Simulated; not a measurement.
# The cluster C₁₃H₃₀Si₁₃: one molecule under many settings

How do the results and run time of the cluster C₁₃H₃₀Si₁₃ respond when the settings are drawn wide?

The runs use an electronic-structure code, Gaussian basis; the settings change from run to run.

**1. The relaxed structure**

The geometry comes from an earlier relaxation with r2SCAN-D4/def2-SVP; it is a stationary point, not always the lowest conformer.

56 atoms, charge 0, spin multiplicity 1.

Atoms are counted from 1 here; the program's logs count them from 0.

Bond lengths: Si1–Si14 2.342 Å, Si1–Si15 2.316 Å, Si1–Si17 2.350 Å, Si1–H27 1.500 Å, Si2–Si14 2.344 Å, Si2–Si16 2.322 Å, Si2–Si18 2.344 Å, Si2–H28 1.498 Å, Si3–Si14 2.357 Å, Si3–Si19 2.357 Å, Si3–H29 1.500 Å, Si3–H30 1.500 Å, Si4–Si17 2.350 Å, Si4–Si19 2.342 Å, Si4–Si20 2.316 Å, Si4–H31 1.500 Å, Si5–Si18 2.344 Å, Si5–Si19 2.344 Å and more. Angles: Si14–Si1–Si15 116.3°, Si14–Si1–Si17 107.5°, Si14–Si1–H27 114.7°, Si15–Si1–Si17 89.7°, Si15–Si1–H27 115.6°, Si17–Si1–H27 109.7°, Si14–Si2–Si16 112.6°, Si14–Si2–Si18 107.0°, Si14–Si2–H28 114.2°, Si16–Si2–Si18 93.4°, Si16–Si2–H28 116.8°, Si18–Si2–H28 110.5°, Si14–Si3–Si19 110.7°, Si14–Si3–H29 109.3°, Si14–Si3–H30 109.9°, Si19–Si3–H29 109.3°, Si19–Si3–H30 109.8°, H29–Si3–H30 107.8° and more.

**2. B97M-V/STO-3G**

This run has finite nuclei.

Contents of in.yaml:

```yaml
crystal:
  periodic: [false, false, false]
  atoms:
    - {symbol: Si, position_ang: [-2.030297, -2.091816, -0.623485]}
    - {symbol: Si, position_ang: [-1.817350, 0.483693, -3.196018]}
    - {symbol: Si, position_ang: [-4.729441, 0.661033, -0.657927]}
    - {symbol: Si, position_ang: [-2.025838, 0.623700, 2.090977]}
    - {symbol: Si, position_ang: [-1.813319, 3.194677, -0.486098]}
    - {symbol: C, position_ang: [0.797338, -1.485210, -2.376859]}
    - {symbol: C, position_ang: [0.970183, -3.517403, -0.174732]}
    - {symbol: C, position_ang: [0.740686, -1.576223, 1.571779]}
    - {symbol: C, position_ang: [2.356027, -1.354311, -0.397695]}
    - {symbol: C, position_ang: [0.462723, 0.446293, -0.451425]}
    - {symbol: C, position_ang: [0.803650, 2.372310, 1.478482]}
    - {symbol: C, position_ang: [2.358823, 0.390580, 1.346153]}
    - {symbol: C, position_ang: [0.976260, 0.171119, 3.511616]}
    - {symbol: Si, position_ang: [-3.392676, -0.757398, -1.983187]}
    - {symbol: Si, position_ang: [-0.133103, -2.969769, -1.619891]}
    - {symbol: Si, position_ang: [-0.043667, -0.814782, -3.945483]}
    - {symbol: Si, position_ang: [-0.678052, -0.653808, 0.651274]}
    - {symbol: Si, position_ang: [-0.498893, 1.630604, -1.634363]}
    - {symbol: Si, position_ang: [-3.388456, 1.984703, 0.757999]}
    - {symbol: Si, position_ang: [-0.125621, 1.617714, 2.965030]}
    - {symbol: Si, position_ang: [-0.035889, 3.941933, 0.808600]}
    - {symbol: C, position_ang: [1.409068, -0.515004, -1.306769]}
    - {symbol: C, position_ang: [1.642990, -2.341003, 0.562773]}
    - {symbol: C, position_ang: [1.645838, -0.568192, 2.334504]}
    - {symbol: C, position_ang: [3.244988, -0.421927, 0.412820]}
    - {symbol: C, position_ang: [1.412024, 1.300714, 0.507837]}
    - {symbol: H, position_ang: [-2.774227, -3.024127, 0.285364]}
    - {symbol: H, position_ang: [-2.416305, 1.441279, -4.180123]}
    - {symbol: H, position_ang: [-5.660380, -0.169384, 0.174284]}
    - {symbol: H, position_ang: [-5.565178, 1.542532, -1.538357]}
    - {symbol: H, position_ang: [-2.769508, -0.283550, 3.025030]}
    - {symbol: H, position_ang: [-2.412472, 4.178877, -1.443487]}
    - {symbol: H, position_ang: [1.684105, -1.990440, -2.817635]}
    - {symbol: H, position_ang: [0.411766, -4.148013, 0.539968]}
    - {symbol: H, position_ang: [1.761390, -4.163926, -0.597938]}
    - {symbol: H, position_ang: [0.326423, -2.301154, 2.297734]}
    - {symbol: H, position_ang: [2.992921, -1.953831, -1.075155]}
    - {symbol: H, position_ang: [1.691907, 2.811907, 1.982087]}
    - {symbol: H, position_ang: [2.997789, 1.067276, 1.944337]}
    - {symbol: H, position_ang: [0.417851, -0.542249, 4.143753]}
    - {symbol: H, position_ang: [1.769312, 0.593501, 4.156399]}
    - {symbol: H, position_ang: [-4.257034, -1.587191, -2.886605]}
    - {symbol: H, position_ang: [-0.265248, -4.056533, -2.641954]}
    - {symbol: H, position_ang: [-0.365389, -1.986716, -4.822495]}
    - {symbol: H, position_ang: [0.905300, 0.074709, -4.694893]}
    - {symbol: H, position_ang: [0.548050, 2.396956, -2.402842]}
    - {symbol: H, position_ang: [-4.250228, 2.889725, 1.588731]}
    - {symbol: H, position_ang: [-0.254195, 2.640643, 4.051406]}
    - {symbol: H, position_ang: [-0.353443, 4.820257, 1.980690]}
    - {symbol: H, position_ang: [0.912625, 4.689022, -0.083346]}
    - {symbol: H, position_ang: [2.078704, 0.173668, -1.864651]}
    - {symbol: H, position_ang: [2.453735, -2.785839, 1.176899]}
    - {symbol: H, position_ang: [2.456326, -1.183401, 2.778292]}
    - {symbol: H, position_ang: [3.983405, -1.002989, 0.993033]}
    - {symbol: H, position_ang: [3.810545, 0.248115, -0.258542]}
    - {symbol: H, position_ang: [2.081456, 1.857048, -0.182295]}
basis:
  gaussian: {orbitals: STO-3G, nuclear_model: gaussian}
hamiltonian: {xc: {name: B97M-V}}
scf: {omitted_lower_state_checks: [starts]}
output: {forces: true}
```

Launch:

```bash
dft run in.yaml --threads 2 --pin off --events-out ev --progress --plain --max-ram 32768MiB --backend cuda --devices 0, --max-vram 18GiB
```

Standard output, shortened:

```text
Functional definition: B97M-V
  name "B97M-V"
  cite "Mardirossian & Head-Gordon, J. Chem. Phys. 142, 074111 (2015) doi:10.1063/1.4907719"
  cite "Becke, J. Chem. Phys. 107, 8554 (1997) doi:10.1063/1.475007"
  cite "Vydrov & Van Voorhis, J. Chem. Phys. 133, 244103 (2010) doi:10.1063/1.3521275"
  # Of w^i u^j: cxij and so on, Table III.
[...]
  gx(w, u) = cx00 + cx01*u + cx02*u^2 + (cx10 + cx11*u)*w
  gss(w, u) = css00 + css02*u^2 + css10*w + (css32*w^3 + css42*w^4)*u^2
  gos(w, u) = cos00 + cos01*u + cos03*u^3 + cos10*w + cos32*w^3*u^2
[...]
      + integral(e_c_pw_mod_opposite_spin*gos(b97_w_opposite, b97_u_opposite)) + vv10(b, c)
[...]
2697 factors; integrals over basis functions are off by at most 4.1e-5 eV
[...]
mean field -115033.74501338 eV, -4227.4121565689 hartree, gradient 6.3e-5 eV, S^2 0.000000; 0 other end points of the search recorded, 0 dependent functions left out
[...]
reference -115033.74510373 eV, -4227.4121598892 hartree; 145, 145 occupied and 67, 67 virtual orbitals, 2697 factors
Total energy: -115033.74510373 eV, -4227.4121598892 hartree
Atom 0 at    -2.030297    -2.091816    -0.623485 Å, force     0.903196     0.536423    -0.053929 eV/Å
Atom 1 at    -1.817350     0.483693    -3.196018 Å, force     0.731097    -0.332001     0.691000 eV/Å
Atom 2 at    -4.729441     0.661033    -0.657927 Å, force     0.392778    -0.036350     0.035746 eV/Å
[...]
Atom 40 at     1.769312     0.593501     4.156399 Å, force    -0.137625    -0.272706    -0.249638 eV/Å
Atom 41 at    -4.257034    -1.587191    -2.886605 Å, force     0.614431     0.584486     0.648818 eV/Å
Atom 42 at    -0.265248    -4.056533    -2.641954 Å, force     0.132296     0.764787     0.723106 eV/Å
Atom 43 at    -0.365389    -1.986716    -4.822495 Å, force     0.270385     0.869397     0.665367 eV/Å
Atom 44 at     0.905300     0.074709    -4.694893 Å, force    -0.671783    -0.787693     0.555846 eV/Å
Atom 45 at     0.548050     2.396956    -2.402842 Å, force    -0.791836    -0.626310     0.628587 eV/Å
Atom 46 at    -4.250228     2.889725     1.588731 Å, force     0.612771    -0.649717    -0.585168 eV/Å
Atom 47 at    -0.254195     2.640643     4.051406 Å, force     0.129576    -0.723792    -0.764566 eV/Å
Atom 48 at    -0.353443     4.820257     1.980690 Å, force     0.266562    -0.666137    -0.869922 eV/Å
Atom 49 at     0.912625     4.689022    -0.083346 Å, force    -0.671313    -0.554198     0.789608 eV/Å
Atom 50 at     2.078704     0.173668    -1.864651 Å, force    -0.007038    -0.128479     0.062706 eV/Å
Atom 51 at     2.453735    -2.785839     1.176899 Å, force    -0.064486     0.064812    -0.113466 eV/Å
Atom 52 at     2.456326    -1.183401     2.778292 Å, force    -0.064205     0.113697    -0.064178 eV/Å
Atom 53 at     3.983405    -1.002989     0.993033 Å, force    -0.194118     0.081950    -0.081650 eV/Å
Atom 54 at     3.810545     0.248115    -0.258542 Å, force    -0.170697    -0.112146     0.112533 eV/Å
Atom 55 at     2.081456     1.857048    -0.182295 Å, force    -0.007198    -0.062271     0.129100 eV/Å
Dipole moment:    -0.169333    -0.085442     0.086243 e Å
Checks for a lower state left out: starts
```

Wall time 12 s (1 × H100 (card shared with other runs) with 2 threads of AMD EPYC 7R13, shared host); peak host memory 1.3 GiB.

Largest force 1.669 eV/Å, dipole 1.00 D.

**3. B3LYP5/cc-pVDZ**

Set apart from the defaults: density fitting with def2-universal-jkfit, relativity set to none.

Edit in.yaml of step 2 so:

```diff
@@ -60,5 +60,3 @@
 basis:
-  gaussian: {orbitals: STO-3G, nuclear_model: gaussian}
-hamiltonian: {xc: {name: B97M-V}}
-scf: {omitted_lower_state_checks: [starts]}
-output: {forces: true}
+  gaussian: {orbitals: cc-pVDZ, fitting: {mean_field: def2-universal-jkfit}}
+hamiltonian: {xc: {name: B3LYP5}, pseudopotentials: {relativity: none}}
```

Same command.

Standard output, shortened:

```text
Functional definition: B3LYP5
  name "B3LYP5"
  cite "Stephens, Devlin, Chabalowski & Frisch, J. Phys. Chem. 98, 11623 (1994) doi:10.1021/j100096a001"
  cite "Becke, Phys. Rev. A 38, 3098 (1988) doi:10.1103/PhysRevA.38.3098"
  cite "Lee, Yang & Parr, Phys. Rev. B 37, 785 (1988) doi:10.1103/PhysRevB.37.785"
  cite "Vosko, Wilk & Nusair, Can. J. Phys. 58, 1200 (1980) doi:10.1139/p80-159"
[...]
3179 factors; integrals over basis functions are off by at most 3.1e-1 eV
[...]
mean field -116358.59569281 eV, -4276.0995210219 hartree, gradient 5.2e-5 eV, S^2 0.000000; 0 other end points of the search recorded, 0 dependent functions left out
reference -116358.59626175 eV, -4276.0995419301 hartree; 145, 145 occupied and 421, 421 virtual orbitals, 3179 factors
Total energy: -116358.59626175 eV, -4276.0995419301 hartree
```

It took 4.7 s on 1 × H100 (card shared with other runs) with 2 threads of AMD EPYC 7R13, shared host; peak host memory 1.1 GiB.

(Part 1 of 2 ends here.)
